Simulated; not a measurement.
# Cd: a listed cell, distorted in several ways

How do energy, forces, pressure and gap of Cd change under further strains and shifts, distortions that keep the symmetry, other functionals? Each case is one self-consistent run.

Method: DFT PBEsol, scalar-relativistic, plane waves, PAW.

## (1) The structure to begin with

Symmetry: Fm-3m, No. 225, cubic system. Conventional cell: a = 4.436 Å, b = 4.436 Å, c = 4.436 Å, α = 90.00°, β = 90.00°, γ = 90.00°. Cd (site symmetry m-3m) is surrounded by 12 Cd at 3.14 Å.

Coordinates:

```
CELL_PARAMETERS angstrom
0.00000 2.21815 2.21815
2.21815 0.00000 2.21815
2.21815 2.21815 0.00000
ATOMIC_POSITIONS crystal
Cd 0.00000 0.00000 0.00000
```

The structure comes from the Materials Project (structure only).

## (2) Another functional, on a distorted cell: PBE

The change: strain xx, yy, zz, yz, xz, xy = +0.0, +0.0, +0.0, +0.0, +0.0, +0.0 %.

input.yaml reads:

```yaml
crystal:
  lattice:
    - [0.0, 2.218504654, 2.218504654]
    - [2.218504654, 0.0, 2.218504654]
    - [2.218504654, 2.218504654, 0.0]
  atoms:
    - { symbol: Cd, position: [0.0, 0.0, 0.0] }
basis:
  ecutwfc: 420
kpoints:
  mp_grid: { grid: [16, 16, 16] }
hamiltonian:
  xc: pbe
scf:
  occupations: { method: gaussian, width: 0.1 }
output:
  forces: true
  stress: true
  eigenvalues: true
  write_density: true
  write_potential: true
  elf: true
  volumetric_format: npy
```

The run is started by

```sh
dft run input.yaml --threads 1 --pin off --max-ram 1331MiB --backend cpu --events-out ev --progress --plain --runs-dir out
```

What it wrote (excerpt; [...] marks lines left out):

```text
Warning: RAYON_NUM_THREADS=1 ignored (pool sized by the plan → 1); use --threads N
[...]
Pseudopotentials: kind: paw
Pseudopotential: Cd, paw, valence charge 20, recommended cutoff 420 eV (normal), Cd.paw
Functional definition: PBE
[...]
Crystal: 1 atoms, lattice volume = 21.838 Å³
Basis set: ecut = 420 eV, 411 PW (Γ), exchange–correlation on 48×48×48 points (8 copies of the dense FFT grid, shifted against one another)
Bands: 14, of which v1, the nominal top of the filled ones, is band 10 counted from 1 (9 counted from 0)
Symmetry: 48 space group operations
Space group: Fm-3m (ITA 225), of the structure as read, at distance tolerance 2.8e-5 Å
k-points: 145 of 4096
[...]
SCF iter   1: F=—  HF=-8254.435970 eV  |F-HF|=—  |Δ(HF+E_count)|=         —  Δρ=5.33e-4  dr2=3.91e-5  ethr=1.77e-3  ⟨swp⟩=5.0  Hψ=10273  notcnv=0
[...]
SCF iter   6: F=-8254.436134 eV  HF=-8254.436134 eV  |F-HF|=4.37e-11  |Δ(HF+E_count)|=  6.66e-10  Δρ=6.11e-7  dr2=6.57e-11  ethr=1.29e-11  ⟨swp⟩=4.2  Hψ=8610  notcnv=0
[...]
SCF converged after 6 iterations
Free energy (F): -8254.436134 eV
[...]
E sigma→0 (E₀):  -8254.434765 eV
Entropy (-TS):   -0.002738 eV (-2.738 meV/atom)
Fermi energy:    14.432835 eV
[...]
--- Forces (eV/Å), atoms counted from 1 ---
  atom   1  Cd    -0.00000000    -0.00000000     0.00000000
[...]
--- Stress (GPa, compression-positive) ---
        2.266551      -0.000000       0.000000
        0.000000       2.266551       0.000000
        0.000000       0.000000       2.266551
  P = ⅓ Tr σ = 2.2666 GPa (22.666 kbar)
--- Band table (eV; the first three rows and the last of 145) ---
  k-point 0: bands = ["-88.5479", "-49.5807", "-49.5807", "-49.5807", "5.3017", "5.3017", "5.3017", "5.6494", "5.7549", "5.7549", "27.6151", "29.0859", "29.0859", "29.0859"]
[...]
```

Run time: 7.7 s. Hardware: 1 thread of an x86-64 CPU, shared host; peak memory 0.33 GiB.

Axes a, b and c in the maps are those of this run's conventional cell (a, b, c = 4.437, 4.437, 4.437 Å).

Density in a lattice plane of the grid's cell (edges 4.44 and 4.44 Å, at 0.000 of the third edge), which holds Cd.

Ten even steps from '0' (0.07 e/Å³) to '9' (26.58 e/Å³):
```
864200000000000000000246
432100000000000000000123
110000000000000000000001
000000000000000000000000
000000000000000000000000
000000000000000000000000
000000000001110000000000
000000000123432100000000
000000000246864200000000
000000001258985210000000
000000000246864200000000
000000000123432100000000
000000000001110000000000
000000000000000000000000
000000000000000000000000
000000000000000000000000
110000000000000000000001
432100000000000000000123
864200000000000000000246
985210000000000000001258
```
Columns run along the first of these edges and rows up along the second, over one cell in 24 and 20 even steps from the bottom left corner. Atoms in the plane (fractional): Cd at (0.00, 0.00), Cd at (0.50, 0.50).

ELF in the same plane.

Ten even steps from '0' (0.12) to '9' (0.92):
```
886431100000000000113468
654321000000000000012345
443210000000000000001234
221100010000000001000112
110000000001110000000001
000001000112221100010000
000000001234443210000000
000000012345654321000000
000000113468886431100000
000000123579997532100000
000000113468886431100000
000000012345654321000000
000000001234443210000000
000001000112221100010000
110000000001110000000001
221100010000000001000112
443210000000000000001234
654321000000000000012345
886431100000000000113468
997532100000000000123579
```
Columns run along the first of these edges and rows up along the second, over one cell in 24 and 20 even steps from the bottom left corner. Atoms in the plane (fractional): Cd at (0.00, 0.00), Cd at (0.50, 0.50).

Both are smooth fields of the valence electrons: close to the nuclei they are not physical.

## (3) A run with other settings

Edit input.yaml of step 2 so:

```diff
@@ -15,9 +15,9 @@
   occupations: { method: gaussian, width: 0.1 }
+  max_iter: 100
 output:
   forces: true
+  eigenvalues: true
   stress: true
-  eigenvalues: true
-  write_density: true
-  write_potential: true
-  elf: true
-  volumetric_format: npy
+magnetization:
+  spin_polarized: true
+  initial_magnetization: 7
```

The run is started by

```sh
dft run input.yaml --threads 1 --pin off --max-ram 1331MiB --backend cpu --events-out ev --progress --plain --runs-dir out
```

What it wrote (excerpt; [...] marks lines left out):

```text
Warning: RAYON_NUM_THREADS=1 ignored (pool sized by the plan → 1); use --threads N
[...]
[... 3 set-up lines as earlier in the session ...]
[...]
Crystal: 1 atoms, lattice volume = 21.838 Å³
Basis set: ecut = 420 eV, 411 PW (Γ), exchange–correlation on 48×48×48 points (8 copies of the dense FFT grid, shifted against one another)
Bands: 18, of which v1, the nominal top of the filled ones, is band 10 counted from 1 (9 counted from 0)
[... 2 set-up lines as earlier in the session ...]
Magnetic group: BNS 225.116 (UNI 1618), of the structure as read, at distance tolerance 2.8e-5 Å
k-points: 145 of 4096
[...]
Starting moments: Σ|m| = 7 μB on 1 of 1 site
[...]
SCF iter   1: F=—  HF=-8207.324192 eV  |F-HF|=—  |Δ(HF+E_count)|=         —  Δρ=4.11e-1 (↑4.11e-1 ↓9.61e-2)  dr2=2.60e1  dr2_m=1.25e1  M=7.000 μB ∫|m|=7.000 μB  β_m=1.00  ethr=3.10e-3  ⟨swp⟩=5.3  Hψ=24421  notcnv=0
[...]
WARN: the starting moments were not kept: the SCF closed with an absolute magnetisation of 2.3e-6 μB, where they sum to 7 μB in size (1 site). That is at most 0.1 of that sum. Measured as dr2_m measures the in/out step, that magnetisation stands 9.4e-13 eV from none, at or under the [...]
SCF converged after 13 iterations
Magnetization: -0.0000 μB (10.0000 up, 10.0000 down)
Absolute magnetization: 0.0000 μB (∫|ρ↑−ρ↓|, with the PAW one-centre terms)
Spin contamination: 0.0000 ħ² per cell (⟨S²⟩ above its minimum at these occupations)
Per-site moments (μB) at R_I (Å): [(4.2385187944684986e-7, 1.2941937400732852)]
Free energy (F): -8254.436134 eV
[...]
E sigma→0 (E₀):  -8254.434765 eV
Entropy (-TS):   -0.002739 eV (-2.739 meV/atom)
Fermi energy:    14.432837 eV
[...]
--- Forces (eV/Å), atoms counted from 1 ---
  atom   1  Cd    -0.00000000    -0.00000000    -0.00000000
[...]
--- Stress (GPa, compression-positive) ---
        2.266535      -0.000000       0.000000
        0.000000       2.266535      -0.000000
        0.000000       0.000000       2.266535
  P = ⅓ Tr σ = 2.2665 GPa (22.665 kbar)
--- Band table (eV; the first three rows and the last of 290) ---
  k-point 0 ↑: bands = ["-88.5479", "-49.5807", "-49.5807", "-49.5807", "5.3017", "5.3017", "5.3017", "5.6494", "5.7549", "5.7549", "27.6151", "29.0859", "29.0859", "29.0859", "32.7105", "32.7105", "32.7105", "34.0045"]
[...]
```

It took 19 s on 1 thread of an x86-64 CPU, shared host; peak memory 0.35 GiB.

## (4) Checking the result

The run converged and reported no error, with warnings (seeded moment not kept). Its log warns: «the starting moments were not kept: the SCF closed with an absolute magnetisation of 2.3e-6 μB, where they sum to 7 μB in size (1 site). That is at most 0.1 of that sum ...»

The suspect setting: magnetization.spin_polarized is true; magnetization.initial_magnetization is 7. The risk: unrealistic starting moment. The run ends with a total moment of 0.00 μB. Here it did no harm, as the sound run's energy shows (within 1 meV an atom).

The way back: delete magnetization.spin_polarized and magnetization.initial_magnetization (the default then holds).

| run | ending | energy change | pressure (GPa) | gap (eV) | force (eV/Å) | cycles | time |
| --- | --- | --- | --- | --- | --- | --- | --- |
| step 2 | converged | 0 | 2.3 | 0.00 | 0.00 | 6 | 7.7 s |
| altered | converged | 0.0 meV/atom | 2.3 | 0.00 | 0.00 | 13 | 19 s |

With the changed spin polarisation the energy stays within 0.5 meV/atom: no moment survives, so both runs end on the same non-magnetic state.

## (5) A change within a subgroup

The change: strain xx, yy, zz, yz, xz, xy = +1.2, +4.2, +1.2, +0.0, +1.1, +0.0 %.

input.yaml reads:

```yaml
crystal:
  lattice:
    - [0.0238229283, 2.3102029646, 2.2436584721]
    - [2.2674814004, 0.0, 2.2674814004]
    - [2.2436584721, 2.3102029646, 0.0238229283]
  atoms:
    - { symbol: Cd, position: [0.0, 0.0, 0.0] }
basis:
  ecutwfc: 420
kpoints:
  mp_grid: { grid: [14, 14, 14] }
hamiltonian:
  xc: pbesol
scf:
  occupations: { method: gaussian, width: 0.1 }
output:
  forces: true
  stress: true
  eigenvalues: true
  write_density: true
  write_potential: true
  elf: true
  volumetric_format: npy
```

The run is started by

```sh
dft run input.yaml --threads 1 --pin off --max-ram 1331MiB --backend cpu --events-out ev --progress --plain --runs-dir out
```

What it wrote:

```text
Warning: RAYON_NUM_THREADS=1 ignored (pool sized by the plan → 1); use --threads N
Engine: dft, x86_64-unknown-linux-gnu
[... 2 set-up lines as earlier in the session ...]
Functional definition: PBEsol
  exchange = pbesol_x
  correlation = pbesol_c
Crystal: 1 atoms, lattice volume = 23.257 Å³
Basis set: ecut = 420 eV, 459 PW (Γ), exchange–correlation on 48×48×48 points (8 copies of the dense FFT grid, shifted against one another)
Bands: 14, of which v1, the nominal top of the filled ones, is band 10 counted from 1 (9 counted from 0)
Symmetry: 8 space group operations
Space group: Immm (ITA 71), of the structure as read, at distance tolerance 2.9e-5 Å
k-points: 428 of 2744
Non-local potential: Cd, projectors of the file, l = 0: 3, l = 1: 2, l = 2: 2, l = 3: 1
PAW form: soft (Blöchl's): semilocal exchange-correlation on the pseudo side does not see the compensation charge
PAW frozen core: Cd, regenerated for the run's functional, and the local potential with it (the file was generated under x = pbe(κ = 0.804, μ = 0.2195149727645171), c = pbe(β = 0.06672455060314922))
PAW one-centre angular grid: Cd, 590 points (default); XC on 64 Gauss nodes
Initial density: superposition of atomic densities (neutral atoms: chi_scale 0, normalization atom), corrected by the library's trained network
Initial wavefunctions: pseudopotential atomic-orbital guess
Functional: x = pbesol(κ = 0.804, μ = 0.12345679012345678), c = pbesol(β = 0.046)
SCF iter   1: F=—  HF=-8184.016150 eV  |F-HF|=—  |Δ(HF+E_count)|=         —  Δρ=5.49e-3  dr2=6.06e-3  ethr=1.77e-3  ⟨swp⟩=5.2  Hψ=30447  notcnv=0
preconditioner: auto → none  [metal: Δε(μ)=0.070 eV  Ē_g=15.768 eV  σ=0.100 eV  W_gap=0.36  n_scr=8 (ndim 8)  ℏωp=26.7 eV  f_vac=0.000  D(μ)=0.27/eV (n_scr^D=0)  sad-step TF]
SCF iter   2: F=—  HF=-8184.014381 eV  |F-HF|=—  |Δ(HF+E_count)|=   1.77e-3  Δρ=1.59e-3  dr2=6.51e-4  ethr=3.03e-5  ⟨swp⟩=2.3  Hψ=12464  notcnv=0
SCF iter   3: F=—  HF=-8184.014146 eV  |F-HF|=—  |Δ(HF+E_count)|=   2.35e-4  Δρ=4.56e-4  dr2=1.63e-5  ethr=3.26e-6  ⟨swp⟩=2.0  Hψ=8154  notcnv=0
SCF iter   4: F=—  HF=-8184.014118 eV  |F-HF|=—  |Δ(HF+E_count)|=   2.77e-5  Δρ=5.83e-5  dr2=3.25e-7  ethr=8.17e-8  ⟨swp⟩=2.0  Hψ=9445  notcnv=0
iter 5 did not close the SCF: its close was put off for the readings that it lacked (scf_convergence_deferred on its scf_iter line)
SCF iter   5: F=-8184.014118 eV  HF=-8184.014118 eV  |F-HF|=1.21e-10  |Δ(HF+E_count)|=   1.33e-7  Δρ=2.22e-6  dr2=2.67e-10  ethr=1.62e-9  ⟨swp⟩=2.0  Hψ=9419  notcnv=0
SCF iter   6: F=-8184.014118 eV  HF=-8184.014118 eV  |F-HF|=1.64e-11  |Δ(HF+E_count)|=  2.17e-10  Δρ=3.85e-7  dr2=2.15e-11  ethr=1.34e-12  ⟨swp⟩=3.9  Hψ=25546  notcnv=0
SCF 1 converged in 6 iterations: F = -8184.014118 eV  dr2 = 2.15e-11
SCF converged after 6 iterations
Free energy (F): -8184.014118 eV
Harris-Foulkes:  -8184.014118 eV  (|F-HF|=1.64e-11)
Internal energy: -8184.012783 eV  (E = F + TS)
E sigma→0 (E₀):  -8184.013451 eV
Entropy (-TS):   -0.001336 eV (-1.336 meV/atom)
Fermi energy:    13.045248 eV
--- Per-component energies (eV) ---
  E_band       = -419.628190
  E_kinetic    = 504.230865
  E_local      = -3043.567637  (includes V_loc(G=0)·N_el)
  E_nonlocal   = 35.402259
  E_hartree    = 1421.772035
  E_xc         = -175.288615
  E_vxc        = -220.805266  (∫ρ·V_xc dr)
  E_paw        = -4012.981916  (= ΣΔE_a)
  E_vpaw       = -538.432817  (= ΣTr[D̂ρ^β])
  E_aug_tail   = 0.000012  (compensation charges beyond the density's cutoff)
  E_ewald      = -2913.921745
  E_core_change = 0.341960  (= ΣΔE_core)
  E_smearing   = -0.001336  (= −TS)
  E_closure    = 0.000000  (closes the sum)
  Σ components = -8184.014118   (vs F -8184.014118, Δ=0.00e0)
--- Forces (eV/Å), atoms counted from 1 ---
  atom   1  Cd     0.00000000     0.00000000     0.00000000
  max |Σ_I F_I| component: 1.54e-32 eV/Å
--- Stress (GPa, compression-positive) ---
       -4.073575       0.000000      -0.343938
        0.000000      -5.578197       0.000000
       -0.343938       0.000000      -4.073575
  P = ⅓ Tr σ = -4.5751 GPa (-45.751 kbar)
--- Band table (eV; the first three rows and the last of 428) ---
  k-point 0: bands = ["-89.6003", "-50.6689", "-50.6677", "-50.6662", "4.1328", "4.1961", "4.2538", "4.5556", "4.6350", "4.7433", "26.0765", "26.8256", "27.2690", "27.5205"]
  k-point 1: bands = ["-89.6002", "-50.6691", "-50.6684", "-50.6671", "4.1478", "4.2154", "4.2499", "4.5515", "4.6274", "4.8707", "25.6063", "26.3346", "26.6812", "27.1700"]
  k-point 2: bands = ["-89.5999", "-50.6719", "-50.6695", "-50.6683", "4.1384", "4.2593", "4.2612", "4.5529", "4.6153", "5.2749", "23.1382", "26.2573", "26.3458", "26.6845"]
  k-point 427: bands = ["-89.5980", "-50.6918", "-50.6786", "-50.6753", "3.6163", "3.7125", "4.9081", "5.0025", "5.0053", "12.1867", "13.8474", "19.5305", "20.1809", "23.6655"]
```

It took 19 s on 1 thread of an x86-64 CPU, shared host; peak memory 0.4 GiB.

The maps below are laid out on this run's own conventional cell (a, b, c = 3.139, 3.207, 4.620 Å).

Density in a lattice plane of the grid's cell (edges 3.14 and 4.62 Å, at 0.000 of the third edge), which holds Cd.

Ten even steps from ' ' (0.06 e/Å³) to '@' (26.58 e/Å³):
```
##**==..                  ..==**
==--::                      ::--
....                          ..
                                
                                
                                
                                
                                
                                
                                
                                
                                
                                
                                
                                
                                
....                          ..
==--::                      ::--
##**==..                  ..==**
@@%%++::                  ::++%%
```
Columns run along the first of these edges and rows up along the second, over one cell in 16 and 20 even steps from the bottom left corner. Atoms in the plane (fractional): Cd at (0.00, 0.00).

ELF in the same plane.

Ten even steps from ' ' (0.12) to '@' (0.92):
```
%%%%**==::..  ......  ..::==**%%
**++==--::..  ......  ..::--==++
==----::..  ..........  ..::----
::::....  ..............  ....::
        ..................      
      ......................    
        ..................      
        ..................      
                                
                                
                                
        ..................      
        ..................      
      ......................    
        ..................      
::::....  ..............  ....::
==----::..  ..........  ..::----
**++==--::..  ......  ..::--==++
%%%%**==::..  ......  ..::==**%%
@@@@##==--..    ..    ..--==##@@
```
Columns run along the first of these edges and rows up along the second, over one cell in 16 and 20 even steps from the bottom left corner. Atoms in the plane (fractional): Cd at (0.00, 0.00).

Both are smooth fields of the valence electrons: close to the nuclei they are not physical.

## (6) Changed: mp_grid.shift [0.5, 0.5, 0.5], preconditioner resta, scf.algorithm direct_min

input.yaml reads:

```yaml
crystal:
  lattice:
    - [0.0238229283, 2.3102029646, 2.2436584721]
    - [2.2674814004, 0.0, 2.2674814004]
    - [2.2436584721, 2.3102029646, 0.0238229283]
  atoms:
    - { symbol: Cd, position: [0.0, 0.0, 0.0] }
basis:
  ecutwfc: 420
kpoints:
  mp_grid: { grid: [14, 14, 14], shift: [0.5, 0.5, 0.5] }
hamiltonian:
  xc: pbesol
scf:
  occupations: { method: gaussian, width: 0.1 }
  mixing: { preconditioner: resta }
  algorithm: direct_min
output:
  forces: true
  eigenvalues: true
  stress: true
```

The run is started by

```sh
dft run input.yaml --threads 1 --pin off --max-ram 1331MiB --backend cpu --events-out ev --progress --plain --runs-dir out
```

What it wrote (excerpt; [...] marks lines left out):

```text
Warning: crystal.symmetry: narrowed to the stabiliser of the k-point mesh — unitary ops 8 → 4; excluded 4 operations that carry a point of the 14×14×14 mesh (shift [0.5, 0.5, 0.5]) off the mesh (the run samples exactly the mesh kpoints.mp_grid names, as under crystal.symmetry.detect: [...]
Warning: RAYON_NUM_THREADS=1 ignored (pool sized by the plan → 1); use --threads N
[...]
[... 3 set-up lines as earlier in the session ...]
[...]
Crystal: 1 atoms, lattice volume = 23.257 Å³
Basis set: ecut = 420 eV, 459 PW (Γ), exchange–correlation on 48×48×48 points (8 copies of the dense FFT grid, shifted against one another)
Bands: 14, of which v1, the nominal top of the filled ones, is band 10 counted from 1 (9 counted from 0)
Symmetry: 4 space group operations
k-points: 735 of 2744
[...]
SCF iter   1: F=—  HF=-8184.011610 eV  |F-HF|=—  |Δ(HF+E_count)|=         —  Δρ=5.47e-3  dr2=5.90e-3  ethr=1.77e-3  ⟨swp⟩=8.1  Hψ=45388  notcnv=0
[...]
SCF iter   4: F=-8184.009567 eV  HF=-8184.009567 eV  |F-HF|=3.17e-10  |Δ(HF+E_count)|=   2.41e-7  Δρ=1.85e-6  dr2=2.89e-10  ethr=1.71e-9  ⟨swp⟩=2.0  Hψ=17683  notcnv=0
[...]
SCF converged after 4 iterations
Stability not checked: this state was not tested for a lower state beside it, because a direct minimisation reached the state, and no test of it is asked (direct_minimisation; see scf.lower_state_search)
Free energy (F): -8184.009567 eV
[...]
E sigma→0 (E₀):  -8184.008600 eV
Entropy (-TS):   -0.001934 eV (-1.934 meV/atom)
Fermi energy:    13.040158 eV
[...]
--- Forces (eV/Å), atoms counted from 1 ---
  atom   1  Cd     0.00000000     0.00000000    -0.00000000
[...]
--- Stress (GPa, compression-positive) ---
       -4.122504       0.052324       0.015954
        0.052324      -5.101024       0.052324
        0.015954       0.052324      -4.122504
  P = ⅓ Tr σ = -4.4487 GPa (-44.487 kbar)
--- Band table (eV; the first three rows and the last of 735) ---
  k-point 0: bands = ["-89.5980", "-50.6675", "-50.6648", "-50.6640", "4.1358", "4.1985", "4.2609", "4.5576", "4.6352", "4.7751", "25.9121", "26.5619", "27.1849", "27.4787"]
[...]
```

It took 51 s on 1 thread of an x86-64 CPU, shared host; peak memory 0.79 GiB.

| run | ending | energy change | pressure (GPa) | gap (eV) | force (eV/Å) | cycles | time |
| --- | --- | --- | --- | --- | --- | --- | --- |
| step 5 | converged | 0 | -4.6 | 0.00 | 0.00 | 6 | 19 s |
| variant | converged | +4.6 meV/atom | -4.4 | 0.00 | 0.00 | 4 | 51 s |

Changing the k-point mesh, mixing and solver moves the energy by +4.6 meV/atom. Sampling errors of the energy have no fixed sign. Of the settings changed, the mesh is the one that moves energies this far.

(Part 1 of 2 ends here.)
